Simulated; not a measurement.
## Cu3O2: the effect of strain

Cu3O2:

```
Cu O
1.0
    -2.02298    2.02298    3.52667
     2.02298   -2.02298    3.52667
     2.02298    2.02298   -3.52667
Cu O
3 2
Direct
  0.00000 0.00000 0.00000
  0.75000 0.25000 0.50000
  0.25000 0.75000 0.50000
  0.50000 0.00000 0.50000
  0.00000 0.50000 0.50000
```

The cell comes from a database or a generator and needn't be the stable form of this composition.

Alike in all runs:

| Quantity | Value |
| --- | --- |
| Program | unnamed code |
| Task | band structure |
| Functional | PBEsol |
| Potentials or basis | built-in PAW |
| Cutoff | 420 eV (not typed: the program's choice for these potentials) |
| k mesh | 8 × 8 × 8 |
| Occupations | fermi-dirac, width 0.05 eV |
| Spin | no spin polarisation |
| Kind of strain | uniaxial |
| Path | [["G", "X", "Y", "S", "G", "Z", "S1", "N", "P", "Y1", "Z"], ["X", "P"]] |
| Points for each segment of the path | 14 |

```csv
strain,pressure (GPa)
-0.04,3.9
-0.02,-1.7
-0.01,-4.0
0,?
0.01,-8.1
0.02,-9.9
0.04,-12.8
```

Question: What does the run with strain 0 give?

Answer: Pressure -6.2 GPa.

Worked out: A parabola through the other rows of the pressure, of slope -208 GPa per unit of strain there, gives -6.2 GPa, against the run's -6.2.

Caveats: an odd number of electrons without spin polarisation forces a metal; a magnetic or distorted state may lie lower; the run has no spin polarisation; the PAW data sets come from PBE, with cores solved anew for the run's functional, which leaves a small shift of forces and pressure.

Run times: 7 timed runs behind this (PBEsol band structure; inputs of 5 atoms) took 6.1 to 8.5 s of wall time each (median 6.7 s), on 2 threads of Intel Xeon Platinum 8488C (Sapphire Rapids). Launch command: `dft run input.yaml --threads 2 --pin off --max-ram 5632MiB --backend cpu --events-out ev --progress --plain --runs-dir out`. The hosts were shared, and the program was a development build.
